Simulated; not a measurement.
**The niobium atom (sextet): density functionals in def2-SVP**

Aim: run the niobium atom (sextet) with a set of functionals in one basis and compare levels, spin and time.

Program: an electronic-structure code, Gaussian basis. Level of theory: def2-SVP, all electrons in the functionals, frozen cores in the correlation of double hybrids and RPA. These are calculated values, not measurements.

To be run: SPW92, PBE, BLYP, revPBE, r2SCAN, B97M-V, PBE0, B3LYP, r2SCANh, r2SCAN0, BHLYP, CAM-B3LYP, wB97X-V, wB97M-V, HSE06, B2PLYP, PBE-QIDH, RPA-PBE.

### Step 1. The atom

A free atom, in its lowest state of this spin that the program finds. No spin-orbit coupling is included. Elements past krypton take def2 core potentials.

1 atom, charge 0, spin multiplicity 6.

No dispersion term is added; B97M-V, wB97X-V, wB97M-V hold VV10 nonlocal correlation. B3LYP takes the VWN-RPA correlation. HSE06 is the plane-wave form.

### Step 2. SPW92 (unrestricted)

Contents of in.yaml:

```yaml
crystal:
  periodic: [false, false, false]
  atoms:
    - {symbol: Nb, position_ang: [0.000000, 0.000000, 0.000000]}
basis:
  gaussian: {orbitals: def2-SVP}
magnetization: {spin_polarized: true, initial_magnetization: 5}
hamiltonian: {xc: {name: SPW92}}
```

On the command line:

```bash
$ dft run in.yaml --threads 1 --pin off --events-out ev --progress --plain --max-ram 2393MiB
```

Log:

```text
Functional definition: SPW92
  name "SPW92"
  cite "Dirac, Proc. Camb. Phil. Soc. 26, 376 (1930) doi:10.1017/S0305004100016108"
  cite "Slater, Phys. Rev. 81, 385 (1951) doi:10.1103/PhysRev.81.385"
  cite "Perdew & Wang, Phys. Rev. B 45, 13244 (1992) doi:10.1103/PhysRevB.45.13244"
  exchange = slater_x
  correlation = pw_c
277 factors; their error is unknown
mean field evaluation 1: about -1536.8586 eV, gradient 2.1e1 eV
mean field evaluation 2: about -1505.1423 eV, gradient 5.1e1 eV
mean field evaluation 4: about -1541.7313 eV, gradient 5.6e0 eV
mean field evaluation 8: about -1541.8238 eV, gradient 3.4e0 eV
mean field evaluation 16: about -1541.8769 eV, gradient 5.2e-1 eV
mean field evaluation 32: about -1540.5131 eV, gradient 1.6e0 eV
mean field evaluation 64: about -1541.8681 eV, gradient 1.0e-6 eV
mean field evaluation 96: about -1541.8738 eV, gradient 1.2e0 eV
mean field evaluation 128: about -1540.9317 eV, gradient 2.5e0 eV
mean field -1541.88468939 eV, -56.6632172081 hartree, gradient 3.7e-6 eV, S^2 8.750206; 10 other end points of the search recorded, 0 dependent functions left out
reference -1541.88471648 eV, -56.6632182038 hartree; 9, 4 occupied and 22, 27 virtual orbitals, 277 factors
Total energy: -1541.88471648 eV, -56.6632182038 hartree
```

It took 2 s on 1 thread of Arm Neoverse V2, shared host.

From the report: ⟨S²⟩ of the determinant 8.750 (pure sextet: 8.75).

### Step 3. PBE (unrestricted)

in.yaml: that of step 2 with these lines changed.

```diff
@@ -7,2 +7,3 @@
 magnetization: {spin_polarized: true, initial_magnetization: 5}
-hamiltonian: {xc: {name: SPW92}}
+hamiltonian: {xc: {name: PBE}}
+output: {orbitals: {seedname: orbitals}}
```

Launched as before.

Log:

```text
Functional definition: PBE
  name "PBE"
  cite "Perdew, Burke & Ernzerhof, Phys. Rev. Lett. 77, 3865 (1996) doi:10.1103/PhysRevLett.77.3865"
  parent pbe
  parameter kappa = 0.804
  parameter beta = 0.06672455060314922
  exchange = pbe_x(kappa = kappa, mu = beta*pi^2/3)
  correlation = pbe_c(beta = beta)
277 factors; their error is unknown
mean field evaluation 1: about -1541.1064 eV, gradient 2.1e1 eV
mean field evaluation 2: about -1508.0595 eV, gradient 5.2e1 eV
mean field evaluation 4: about -1546.1133 eV, gradient 5.5e0 eV
mean field evaluation 8: about -1546.2500 eV, gradient 1.9e-1 eV
mean field evaluation 16: about -1546.2421 eV, gradient 1.9e-2 eV
mean field evaluation 32: about -1546.2421 eV, gradient 2.9e-6 eV
mean field evaluation 64: about -1546.2041 eV, gradient 2.3e0 eV
mean field evaluation 96: about -1546.2294 eV, gradient 1.1e0 eV
mean field evaluation 128: about -1546.2401 eV, gradient 2.3e-2 eV
mean field -1546.24210560 eV, -56.8233493002 hartree, gradient 3.4e-7 eV, S^2 8.750478; 10 other end points of the search recorded, 0 dependent functions left out
reference -1546.24214006 eV, -56.8233505666 hartree; 9, 4 occupied and 22, 27 virtual orbitals, 277 factors
Total energy: -1546.24214006 eV, -56.8233505666 hartree
```

It took 3.7 s on 1 thread of Arm Neoverse V2, shared host.

From the report: ⟨S²⟩ of the determinant 8.750 (pure sextet: 8.75).

### Step 4. BLYP (unrestricted)

in.yaml: that of step 3 with these lines changed.

```diff
@@ -7,3 +7,2 @@
 magnetization: {spin_polarized: true, initial_magnetization: 5}
-hamiltonian: {xc: {name: PBE}}
-output: {orbitals: {seedname: orbitals}}
+hamiltonian: {xc: {name: BLYP}}
```

Same command.

Log:

```text
Functional definition: BLYP
  name "BLYP"
  cite "Becke, Phys. Rev. A 38, 3098 (1988) doi:10.1103/PhysRevA.38.3098"
  cite "Lee, Yang & Parr, Phys. Rev. B 37, 785 (1988) doi:10.1103/PhysRevB.37.785"
  parameter beta = 0.0042
  parameter a = 0.04918
  parameter b = 0.132
  parameter c = 0.2533
  parameter d = 0.349
  exchange = b88_x(beta = beta)
  correlation = lyp_c(a = a, b = b, c = c, d = d)
277 factors; their error is unknown
mean field evaluation 1: about -1539.4626 eV, gradient 2.1e1 eV
mean field evaluation 2: about -1506.1813 eV, gradient 5.3e1 eV
mean field evaluation 4: about -1544.7493 eV, gradient 5.5e0 eV
mean field evaluation 8: about -1544.9013 eV, gradient 1.6e-1 eV
mean field evaluation 16: about -1544.8934 eV, gradient 1.1e-2 eV
mean field evaluation 32: about -1544.8579 eV, gradient 2.8e0 eV
mean field evaluation 64: about -1544.8851 eV, gradient 5.2e-1 eV
mean field evaluation 96: about -1544.8934 eV, gradient 8.2e-4 eV
mean field evaluation 128: about -1544.8939 eV, gradient 4.9e-3 eV
mean field -1544.89341098 eV, -56.7737856872 hartree, gradient 7.6e-6 eV, S^2 8.750238; 10 other end points of the search recorded, 0 dependent functions left out
reference -1544.89363638 eV, -56.7737939705 hartree; 9, 4 occupied and 22, 27 virtual orbitals, 277 factors
Total energy: -1544.89363638 eV, -56.7737939705 hartree
```

Run time: 5 s. Hardware: 1 thread of Arm Neoverse V2, shared host.

From the report: ⟨S²⟩ of the determinant 8.750 (pure sextet: 8.75).

### Step 5. revPBE (unrestricted)

in.yaml: that of step 4 with these lines changed.

```diff
@@ -7,2 +7,2 @@
 magnetization: {spin_polarized: true, initial_magnetization: 5}
-hamiltonian: {xc: {name: BLYP}}
+hamiltonian: {xc: {name: revPBE}}
```

The command is unchanged.

Log:

```text
Functional definition: revPBE
  name "revPBE"
  cite "Zhang & Yang, Phys. Rev. Lett. 80, 890 (1998) doi:10.1103/PhysRevLett.80.890"
  cite "Perdew, Burke & Ernzerhof, Phys. Rev. Lett. 77, 3865 (1996) doi:10.1103/PhysRevLett.77.3865"
  parameter kappa = 1.245
  parameter beta = 0.06672455060314922
  exchange = pbe_x(kappa = kappa, mu = beta*pi^2/3)
  correlation = pbe_c(beta = beta)
277 factors; their error is unknown
mean field evaluation 1: about -1542.1364 eV, gradient 2.1e1 eV
mean field evaluation 2: about -1508.7140 eV, gradient 5.2e1 eV
mean field evaluation 4: about -1547.1185 eV, gradient 5.5e0 eV
mean field evaluation 8: about -1547.2421 eV, gradient 8.7e-2 eV
mean field evaluation 16: about -1547.2421 eV, gradient 4.2e-3 eV
mean field evaluation 32: about -1547.2305 eV, gradient 6.3e-2 eV
mean field evaluation 64: about -1547.2421 eV, gradient 6.2e-4 eV
mean field evaluation 96: about -1547.2353 eV, gradient 8.1e-2 eV
mean field evaluation 128: about -1547.2421 eV, gradient 1.5e-1 eV
mean field -1547.24211477 eV, -56.8600989593 hartree, gradient 1.1e-5 eV, S^2 8.750555; 12 other end points of the search recorded, 0 dependent functions left out
reference -1547.24215763 eV, -56.8601005344 hartree; 9, 4 occupied and 22, 27 virtual orbitals, 277 factors
Total energy: -1547.24215763 eV, -56.8601005344 hartree
```

Run time: 8.5 s. Hardware: 1 thread of Arm Neoverse V2, shared host.

From the report: ⟨S²⟩ of the determinant 8.751 (pure sextet: 8.75).

### Step 6. r2SCAN (unrestricted)

in.yaml: that of step 5 with these lines changed.

```diff
@@ -7,2 +7,2 @@
 magnetization: {spin_polarized: true, initial_magnetization: 5}
-hamiltonian: {xc: {name: revPBE}}
+hamiltonian: {xc: {name: r2SCAN}}
```

Launched as before.

Log:

```text
Functional definition: r2SCAN
  name "r2SCAN"
  cite "Furness, Kaplan, Ning, Perdew & Sun, J. Phys. Chem. Lett. 11, 8208 (2020) doi:10.1021/acs.jpclett.0c02405"
  cite "Furness, Kaplan, Ning, Perdew & Sun, J. Phys. Chem. Lett. 11, 9248 (2020) doi:10.1021/acs.jpclett.0c03077"
  parent r2scan
  parameter k0 = 0.174
  parameter k1 = 0.065
  parameter a1 = 4.9479
  exchange = r2scan_x(k0 = k0, k1 = k1, a1 = a1)
  correlation = r2scan_c
277 factors; their error is unknown
mean field evaluation 1: about -1542.0530 eV, gradient 2.0e1 eV
mean field evaluation 2: about -1511.6245 eV, gradient 4.8e1 eV
mean field evaluation 4: about -1546.8175 eV, gradient 1.6e0 eV
mean field evaluation 8: about -1546.8269 eV, gradient 1.4e-2 eV
mean field evaluation 16: about -1546.8472 eV, gradient 1.7e-2 eV
mean field evaluation 32: about -1542.0530 eV, gradient 2.0e1 eV
mean field evaluation 64: about -1546.8365 eV, gradient 7.5e-2 eV
mean field evaluation 96: about -1546.7327 eV, gradient 5.1e0 eV
mean field evaluation 128: about -1546.8445 eV, gradient 4.9e-2 eV
mean field -1546.84426688 eV, -56.8454783190 hartree, gradient 2.6e-6 eV, S^2 8.751466; 11 other end points of the search recorded, 0 dependent functions left out
reference -1546.84428517 eV, -56.8454789911 hartree; 9, 4 occupied and 22, 27 virtual orbitals, 277 factors
Total energy: -1546.84428517 eV, -56.8454789911 hartree
```

Wall time 16 s (1 thread of Arm Neoverse V2, shared host).

From the report: ⟨S²⟩ of the determinant 8.751 (pure sextet: 8.75).

### Step 7. B97M-V (unrestricted)

in.yaml: that of step 6 with these lines changed.

```diff
@@ -7,2 +7,2 @@
 magnetization: {spin_polarized: true, initial_magnetization: 5}
-hamiltonian: {xc: {name: r2SCAN}}
+hamiltonian: {xc: {name: B97M-V}}
```

Launched as before.

Log:

```text
Functional definition: B97M-V
  name "B97M-V"
  cite "Mardirossian & Head-Gordon, J. Chem. Phys. 142, 074111 (2015) doi:10.1063/1.4907719"
  cite "Becke, J. Chem. Phys. 107, 8554 (1997) doi:10.1063/1.475007"
  cite "Vydrov & Van Voorhis, J. Chem. Phys. 133, 244103 (2010) doi:10.1063/1.3521275"
  # Of w^i u^j: cxij and so on, Table III.
  parameter cx00 = 1.000
  parameter cx01 = 1.308
  parameter cx02 = 1.901
  parameter cx10 = 0.416
  parameter cx11 = 3.070
  parameter css00 = 1.000
  parameter css02 = -1.855
  parameter css10 = -5.668
  parameter css32 = -20.497
  parameter css42 = -20.364
  parameter cos00 = 1.000
  parameter cos01 = 1.573
  parameter cos03 = -6.298
  parameter cos10 = 2.535
  parameter cos32 = -6.427
  parameter b = 6.0
  parameter c = 0.01
  gx(w, u) = cx00 + cx01*u + cx02*u^2 + (cx10 + cx11*u)*w
  gss(w, u) = css00 + css02*u^2 + css10*w + (css32*w^3 + css42*w^4)*u^2
  gos(w, u) = cos00 + cos01*u + cos03*u^3 + cos10*w + cos32*w^3*u^2
  exchange = spin_sum(e_x_unif_s*gx(b97_w, b97_u_x))
  correlation = spin_sum(e_c_pw_mod_same_spin*gss(b97_w, b97_u_same))
      + integral(e_c_pw_mod_opposite_spin*gos(b97_w_opposite, b97_u_opposite)) + vv10(b, c)
277 factors; their error is unknown
mean field evaluation 1: about -1540.7045 eV, gradient 2.2e1 eV
mean field evaluation 2: about -1508.3633 eV, gradient 5.1e1 eV
mean field evaluation 4: about -1546.1885 eV, gradient 1.9e0 eV
mean field evaluation 8: about -1546.2089 eV, gradient 6.4e-3 eV
mean field evaluation 16: about -1546.2128 eV, gradient 4.6e-1 eV
mean field evaluation 32: about -1546.2161 eV, gradient 1.6e-4 eV
mean field evaluation 64: about -1545.8384 eV, gradient 5.7e0 eV
mean field evaluation 96: about -1546.1079 eV, gradient 4.2e0 eV
mean field evaluation 128: about -1546.2259 eV, gradient 1.0e-1 eV
mean field evaluation 160: about -1546.2089 eV, gradient 2.2e-5 eV
mean field -1546.21605257 eV, -56.8223918690 hartree, gradient 1.6e-6 eV, S^2 8.750744; 11 other end points of the search recorded, 0 dependent functions left out
reference -1546.21609887 eV, -56.8223935706 hartree; 9, 4 occupied and 22, 27 virtual orbitals, 277 factors
Total energy: -1546.21609887 eV, -56.8223935706 hartree
```

It took 28 s on 1 thread of Arm Neoverse V2, shared host.

From the report: ⟨S²⟩ of the determinant 8.751 (pure sextet: 8.75).

### Step 8. PBE0 (unrestricted)

in.yaml: that of step 7 with these lines changed.

```diff
@@ -7,2 +7,3 @@
 magnetization: {spin_polarized: true, initial_magnetization: 5}
-hamiltonian: {xc: {name: B97M-V}}
+hamiltonian: {xc: {name: PBE0}}
+output: {orbitals: {seedname: orbitals}}
```

The command is unchanged.

Log:

```text
Functional definition: PBE0
  name "PBE0"
  cite "Adamo & Barone, J. Chem. Phys. 110, 6158 (1999) doi:10.1063/1.478522"
  cite "Perdew, Burke & Ernzerhof, Phys. Rev. Lett. 77, 3865 (1996) doi:10.1103/PhysRevLett.77.3865"
  parent pbe
  parameter a = 0.25
  parameter kappa = 0.804
  parameter beta = 0.06672455060314922
  exchange = (1 - a)*pbe_x(kappa = kappa, mu = beta*pi^2/3) + a*exact_x
  correlation = pbe_c(beta = beta)
211 factors; integrals over basis functions are off by at most 2.4e-4 eV
mean field evaluation 1: about -1544.6932 eV, gradient 1.2e1 eV
mean field evaluation 2: about -1545.0189 eV, gradient 1.0e1 eV
mean field evaluation 4: about -1545.6988 eV, gradient 1.5e-1 eV
mean field evaluation 8: about -1545.6992 eV, gradient 3.6e-3 eV
mean field evaluation 16: about -1545.7071 eV, gradient 4.7e-1 eV
mean field evaluation 32: about -1545.6975 eV, gradient 3.4e-1 eV
mean field evaluation 64: about -1545.6071 eV, gradient 1.3e0 eV
mean field -1545.71361586 eV, -56.8039276606 hartree, gradient 2.9e-6 eV, S^2 8.750968; 6 other end points of the search recorded, 0 dependent functions left out
reference -1545.71364136 eV, -56.8039285975 hartree; 9, 4 occupied and 22, 27 virtual orbitals, 211 factors
Total energy: -1545.71364136 eV, -56.8039285975 hartree
```

Wall time 2.7 s (1 thread of Arm Neoverse V2, shared host).

From the report: ⟨S²⟩ of the determinant 8.751 (pure sextet: 8.75).

### Step 9. B3LYP (unrestricted)

in.yaml: that of step 8 with these lines changed.

```diff
@@ -7,3 +7,2 @@
 magnetization: {spin_polarized: true, initial_magnetization: 5}
-hamiltonian: {xc: {name: PBE0}}
-output: {orbitals: {seedname: orbitals}}
+hamiltonian: {xc: {name: B3LYP}}
```

Same command.

Log:

```text
Functional definition: B3LYP
  name "B3LYP"
  cite "Stephens, Devlin, Chabalowski & Frisch, J. Phys. Chem. 98, 11623 (1994) doi:10.1021/j100096a001"
  cite "Becke, Phys. Rev. A 38, 3098 (1988) doi:10.1103/PhysRevA.38.3098"
  cite "Lee, Yang & Parr, Phys. Rev. B 37, 785 (1988) doi:10.1103/PhysRevB.37.785"
  cite "Vosko, Wilk & Nusair, Can. J. Phys. 58, 1200 (1980) doi:10.1139/p80-159"
  parameter a0 = 0.2
  parameter ax = 0.72
  parameter ac = 0.81
  exchange = (1 - a0 - ax)*slater_x + ax*b88_x + a0*exact_x
  correlation = (1 - ac)*vwn_rpa_c + ac*lyp_c
211 factors; integrals over basis functions are off by at most 2.4e-4 eV
mean field evaluation 1: about -1545.1309 eV, gradient 1.2e1 eV
mean field evaluation 2: about -1545.2921 eV, gradient 1.2e1 eV
mean field evaluation 4: about -1546.2843 eV, gradient 1.2e-1 eV
mean field evaluation 8: about -1546.2845 eV, gradient 4.0e-3 eV
mean field evaluation 16: about -1546.2974 eV, gradient 1.8e-1 eV
mean field evaluation 32: about -1546.2845 eV, gradient 2.6e-3 eV
mean field evaluation 64: about -1546.2921 eV, gradient 8.2e-2 eV
mean field evaluation 96: about -1546.2980 eV, gradient 3.4e-3 eV
mean field -1546.29799333 eV, -56.8254031363 hartree, gradient 1.9e-6 eV, S^2 8.750468; 12 other end points of the search recorded, 0 dependent functions left out
reference -1546.29816191 eV, -56.8254093315 hartree; 9, 4 occupied and 22, 27 virtual orbitals, 211 factors
Total energy: -1546.29816191 eV, -56.8254093315 hartree
```

Run time: 6 s. Hardware: 1 thread of Arm Neoverse V2, shared host.

From the report: ⟨S²⟩ of the determinant 8.750 (pure sextet: 8.75).

### Step 10. r2SCANh (unrestricted)

in.yaml: that of step 9 with these lines changed.

```diff
@@ -7,2 +7,2 @@
 magnetization: {spin_polarized: true, initial_magnetization: 5}
-hamiltonian: {xc: {name: B3LYP}}
+hamiltonian: {xc: {name: r2SCANh}}
```

The command is unchanged.

Log:

```text
Functional definition: r2SCANh
  name "r2SCANh"
  cite "Bursch, Neugebauer, Ehlert & Grimme, J. Chem. Phys. 156, 134105 (2022) doi:10.1063/5.0086040"
  cite "Furness, Kaplan, Ning, Perdew & Sun, J. Phys. Chem. Lett. 11, 8208 (2020) doi:10.1021/acs.jpclett.0c02405"
  cite "Furness, Kaplan, Ning, Perdew & Sun, J. Phys. Chem. Lett. 11, 9248 (2020) doi:10.1021/acs.jpclett.0c03077"
  parent r2scan
  parameter a = 0.1
  parameter k0 = 0.174
  parameter k1 = 0.065
  parameter a1 = 4.9479
  exchange = (1 - a)*r2scan_x(k0 = k0, k1 = k1, a1 = a1) + a*exact_x
  correlation = r2scan_c
277 factors; their error is unknown
mean field evaluation 1: about -1545.3513 eV, gradient 1.2e1 eV
mean field evaluation 2: about -1545.5544 eV, gradient 1.2e1 eV
mean field evaluation 4: about -1546.4559 eV, gradient 3.4e-2 eV
mean field evaluation 8: about -1546.4611 eV, gradient 2.5e-4 eV
mean field evaluation 16: about -1546.4773 eV, gradient 1.0e-2 eV
mean field evaluation 32: about -1546.3712 eV, gradient 5.1e0 eV
mean field evaluation 64: about -1546.4611 eV, gradient 3.8e-7 eV
mean field -1546.47683803 eV, -56.8319755579 hartree, gradient 8.8e-6 eV, S^2 8.751607; 9 other end points of the search recorded, 0 dependent functions left out
reference -1546.47685445 eV, -56.8319761615 hartree; 9, 4 occupied and 22, 27 virtual orbitals, 277 factors
Total energy: -1546.47685445 eV, -56.8319761615 hartree
```

Run time: 12 s. Hardware: 1 thread of Arm Neoverse V2, shared host.

From the report: ⟨S²⟩ of the determinant 8.752 (pure sextet: 8.75).

### Step 11. r2SCAN0 (unrestricted)

in.yaml: that of step 10 with these lines changed.

```diff
@@ -7,2 +7,2 @@
 magnetization: {spin_polarized: true, initial_magnetization: 5}
-hamiltonian: {xc: {name: r2SCANh}}
+hamiltonian: {xc: {name: r2SCAN0}}
```

Same command.

Log:

```text
Functional definition: r2SCAN0
  name "r2SCAN0"
  cite "Bursch, Neugebauer, Ehlert & Grimme, J. Chem. Phys. 156, 134105 (2022) doi:10.1063/5.0086040"
  cite "Furness, Kaplan, Ning, Perdew & Sun, J. Phys. Chem. Lett. 11, 8208 (2020) doi:10.1021/acs.jpclett.0c02405"
  cite "Furness, Kaplan, Ning, Perdew & Sun, J. Phys. Chem. Lett. 11, 9248 (2020) doi:10.1021/acs.jpclett.0c03077"
  parent r2scan
  parameter a = 0.25
  parameter k0 = 0.174
  parameter k1 = 0.065
  parameter a1 = 4.9479
  exchange = (1 - a)*r2scan_x(k0 = k0, k1 = k1, a1 = a1) + a*exact_x
  correlation = r2scan_c
211 factors; integrals over basis functions are off by at most 2.4e-4 eV
mean field evaluation 1: about -1545.0157 eV, gradient 1.1e1 eV
mean field evaluation 2: about -1545.4369 eV, gradient 8.6e0 eV
mean field evaluation 4: about -1545.9188 eV, gradient 2.3e-1 eV
mean field evaluation 8: about -1545.9195 eV, gradient 4.5e-3 eV
mean field evaluation 16: about -1545.9267 eV, gradient 4.8e-1 eV
mean field evaluation 32: about -1545.9182 eV, gradient 2.9e-1 eV
mean field -1545.93268953 eV, -56.8119784694 hartree, gradient 2.8e-6 eV, S^2 8.751826; 6 other end points of the search recorded, 0 dependent functions left out
reference -1545.93270320 eV, -56.8119789718 hartree; 9, 4 occupied and 22, 27 virtual orbitals, 211 factors
Total energy: -1545.93270320 eV, -56.8119789718 hartree
```

Wall time 6 s (1 thread of Arm Neoverse V2, shared host).

From the report: ⟨S²⟩ of the determinant 8.752 (pure sextet: 8.75).

### Step 12. BHLYP (unrestricted)

in.yaml: that of step 11 with these lines changed.

```diff
@@ -7,2 +7,2 @@
 magnetization: {spin_polarized: true, initial_magnetization: 5}
-hamiltonian: {xc: {name: r2SCAN0}}
+hamiltonian: {xc: {name: BHLYP}}
```

Same command.

Log:

```text
Functional definition: BHLYP
  name "BHLYP"
  cite "Becke, J. Chem. Phys. 98, 1372 (1993) doi:10.1063/1.464304"
  cite "Becke, Phys. Rev. A 38, 3098 (1988) doi:10.1103/PhysRevA.38.3098"
  cite "Lee, Yang & Parr, Phys. Rev. B 37, 785 (1988) doi:10.1103/PhysRevB.37.785"
  parameter a = 0.5
  exchange = (1 - a)*b88_x + a*exact_x
  correlation = lyp_c
211 factors; integrals over basis functions are off by at most 2.4e-4 eV
mean field evaluation 1: about -1542.5369 eV, gradient 1.1e1 eV
mean field evaluation 2: about -1543.0463 eV, gradient 6.2e0 eV
mean field evaluation 4: about -1543.2818 eV, gradient 3.2e-1 eV
mean field evaluation 8: about -1543.2835 eV, gradient 6.5e-3 eV
mean field evaluation 16: about -1543.2870 eV, gradient 4.9e-1 eV
mean field evaluation 32: about -1543.2835 eV, gradient 3.2e-3 eV
mean field evaluation 64: about -1543.2909 eV, gradient 7.9e-6 eV
mean field -1543.29088376 eV, -56.7148938982 hartree, gradient 1.2e-6 eV, S^2 8.750949; 8 other end points of the search recorded, 0 dependent functions left out
reference -1543.29099669 eV, -56.7148980483 hartree; 9, 4 occupied and 22, 27 virtual orbitals, 211 factors
Total energy: -1543.29099669 eV, -56.7148980483 hartree
```

Run time: 3.9 s. Hardware: 1 thread of Arm Neoverse V2, shared host.

From the report: ⟨S²⟩ of the determinant 8.751 (pure sextet: 8.75).

[end of part 1 of 2]
